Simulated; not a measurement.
# Molecular dynamics of KBi$_{3}$F$_{10}$

The input (input.yaml):

```yaml
crystal:
  lattice:
    - [0.0, 6.028058, 6.028058]
    - [6.028058, 0.0, 6.028058]
    - [6.028058, 6.028058, 0.0]
  atoms:
    - { symbol: K, position: [0.27977013, 0.25700843, 0.25009698] }
    - { symbol: K, position: [0.78678667, 0.70256141, 0.77181222] }
    - { symbol: Bi, position: [0.74843839, 0.24537984, 0.21351158] }
    - { symbol: Bi, position: [0.22188238, 0.79606149, 0.74907135] }
    - { symbol: Bi, position: [0.23401666, 0.76140922, 0.2654758] }
    - { symbol: Bi, position: [0.7263822, 0.25301108, 0.76422095] }
    - { symbol: Bi, position: [0.27351114, 0.24145627, 0.76197499] }
    - { symbol: Bi, position: [0.79251517, 0.72105031, 0.24660506] }
    - { symbol: F, position: [0.75182904, 0.55534846, 0.55154481] }
    - { symbol: F, position: [0.13855055, 0.4875446, 0.47813738] }
    - { symbol: F, position: [0.51091031, 0.76358248, 0.23168435] }
    - { symbol: F, position: [0.50158199, 0.11453162, 0.89231977] }
    - { symbol: F, position: [0.46385017, 0.87230891, 0.49299059] }
    - { symbol: F, position: [0.2660934, 0.53054081, 0.67718979] }
    - { symbol: F, position: [0.47482727, 0.16968276, 0.46667109] }
    - { symbol: F, position: [0.89604683, 0.45091959, 0.18170345] }
    - { symbol: F, position: [0.46033052, 0.46997488, 0.89659308] }
    - { symbol: F, position: [0.46249783, 0.49219422, 0.18833586] }
    - { symbol: F, position: [0.12099649, 0.81450615, 0.53682446] }
    - { symbol: F, position: [0.7727895, 0.17243832, 0.50627603] }
    - { symbol: F, position: [0.12789447, 0.15936775, 0.08432746] }
    - { symbol: F, position: [0.84760647, 0.84253508, 0.93490935] }
    - { symbol: F, position: [0.05040226, 0.11262768, 0.65821764] }
    - { symbol: F, position: [0.12427416, 0.62968696, 0.09808491] }
    - { symbol: F, position: [0.92623226, 0.88617018, 0.29406049] }
    - { symbol: F, position: [0.95025395, 0.3428282, 0.85469625] }
    - { symbol: F, position: [0.70306183, 0.1078495, 0.07329246] }
    - { symbol: F, position: [0.34879256, 0.90651802, 0.84759532] }
basis:
  ecutwfc: 420.0
kpoints:
  mp_grid: { grid: [2, 2, 2] }
hamiltonian:
  xc: lda
scf:
  occupations: { method: fermi_dirac, width: 0.05 }
  lower_state_search: "off"
md:
  timestep: 3.0
  n_steps: 400
  ensemble: nvt_nose_hoover
  temperature: 1170.0
  initial_velocities: maxwell_boltzmann
  seed: 600014
  nose_hoover: { tau: 50.0, chain_length: 3 }
```

Run as:

```bash
$ dft run input.yaml --threads 4 --pin off --max-ram 10240MiB --backend cpu --events-out ev --progress --plain --runs-dir out
```

It goes on from the last frame of an earlier run, with new velocities.

Output, in part (step lines):

```
md step     0: t =     0.00 fs  T =  1170.0 K  F+E_penalty+E_count = -91393.52922140 eV  E_kin = 4.083323 eV  conserved = -91389.44589803 eV  (11 SCF iters)
md step     1: t =     3.00 fs  T =  1173.5 K  F+E_penalty+E_count = -91393.53980165 eV  E_kin = 4.095431 eV  conserved = -91389.44435958 eV  (9 SCF iters)
md step     2: t =     6.00 fs  T =  1183.9 K  F+E_penalty+E_count = -91393.57589903 eV  E_kin = 4.131696 eV  conserved = -91389.44407084 eV  (9 SCF iters)
md step     3: t =     9.00 fs  T =  1202.2 K  F+E_penalty+E_count = -91393.64149356 eV  E_kin = 4.195822 eV  conserved = -91389.44503277 eV  (9 SCF iters)
md step     4: t =    12.00 fs  T =  1224.6 K  F+E_penalty+E_count = -91393.72241454 eV  E_kin = 4.273825 eV  conserved = -91389.44657021 eV  (9 SCF iters)
md step     5: t =    15.00 fs  T =  1244.4 K  F+E_penalty+E_count = -91393.79580016 eV  E_kin = 4.343014 eV  conserved = -91389.44789056 eV  (6 SCF iters)
md step     6: t =    18.00 fs  T =  1256.0 K  F+E_penalty+E_count = -91393.84173450 eV  E_kin = 4.383362 eV  conserved = -91389.44852019 eV  (5 SCF iters)
md step     7: t =    21.00 fs  T =  1256.5 K  F+E_penalty+E_count = -91393.85068299 eV  E_kin = 4.385070 eV  conserved = -91389.44835915 eV  (5 SCF iters)
[... lines left out ...]
md step   400: t =  1200.00 fs  T =  1257.3 K  F+E_penalty+E_count = -91391.54281933 eV  E_kin = 4.387879 eV  conserved = -91389.43965592 eV  (9 SCF iters)
```

The steps, from the saved trajectory:

```
time (fs)  T (K)  potential energy less start (eV)  conserved less start (meV/atom)
      0.0   1170                             0.000                             0.00
     39.0   1162                            -0.077                            -0.05
     78.0   1047                             0.167                             0.10
    117.0    922                             0.693                             0.11
    156.0    966                             1.337                             0.27
    195.0   1288                             1.250                             0.04
    234.0   1271                             1.769                             0.04
    273.0   1480                             1.394                            -0.05
    312.0   1158                             1.800                             0.40
    351.0    816                             1.653                             0.08
    390.0   1251                             0.275                            -0.03
    429.0   1139                             0.870                            -0.04
    468.0   1291                             0.805                             0.05
    507.0   1183                             1.697                             0.25
    546.0   1187                             2.357                             0.17
    585.0   1387                             2.818                             0.29
    624.0   1493                             2.641                             0.27
    663.0   1380                             1.385                             0.22
    702.0   1099                             1.275                             0.15
    741.0   1079                             1.225                             0.16
    780.0   1014                             1.803                             0.12
    819.0   1204                             2.148                             0.41
    858.0   1653                             0.891                             0.12
    897.0   1205                             1.342                             0.14
    936.0   1249                             0.746                             0.07
    975.0   1113                             0.776                             0.15
   1014.0   1046                             0.824                             0.19
   1053.0   1086                             0.950                            -0.01
   1092.0   1215                             1.777                             0.19
   1131.0   1448                             2.121                             0.28
   1170.0   1243                             2.639                             0.55
```

All steps were run. The conserved energy stayed within 0.56 meV per atom of its start (net change 0.22 meV per atom), so the integration is sound. A run of 1.2 ps of so small a system gives no equilibrium averages.

Mean squared displacements from the first frame to the last, about the centre of mass: K 0.11 Å², Bi 0.39 Å², F 1.31 Å².

Last frame:

```xyz
28
Lattice="0.0000 6.0281 6.0281 6.0281 0.0000 6.0281 6.0281 6.0281 0.0000" Properties=species:S:1:pos:R:3
K 3.008 2.992 3.023
K 8.806 9.083 8.788
Bi 2.628 6.043 6.679
Bi 9.228 5.951 5.713
Bi 5.967 3.895 5.958
Bi 6.105 8.635 5.990
Bi 5.789 5.910 2.771
Bi 6.273 5.913 9.273
F 6.579 7.729 7.760
F 6.541 3.710 3.677
F 7.072 5.848 6.147
F 6.188 7.971 3.974
F 6.468 4.184 8.102
F 8.404 5.981 3.466
F 4.557 4.988 4.986
F 4.389 6.263 7.919
F 8.478 8.061 5.420
F 3.649 4.113 6.913
F 8.017 3.795 5.519
F 4.187 7.934 6.182
F 0.575 1.287 1.174
F 11.112 11.023 11.071
F 4.408 4.455 1.678
F 5.316 1.564 4.657
F 8.024 7.189 9.961
F 7.163 10.483 7.326
F 1.772 4.954 4.984
F 10.135 7.019 7.767
```

Run time: 30 min on 4 threads of AMD EPYC 7R13 Processor (Zen 3), with other jobs on the host, peak memory 2 GiB.
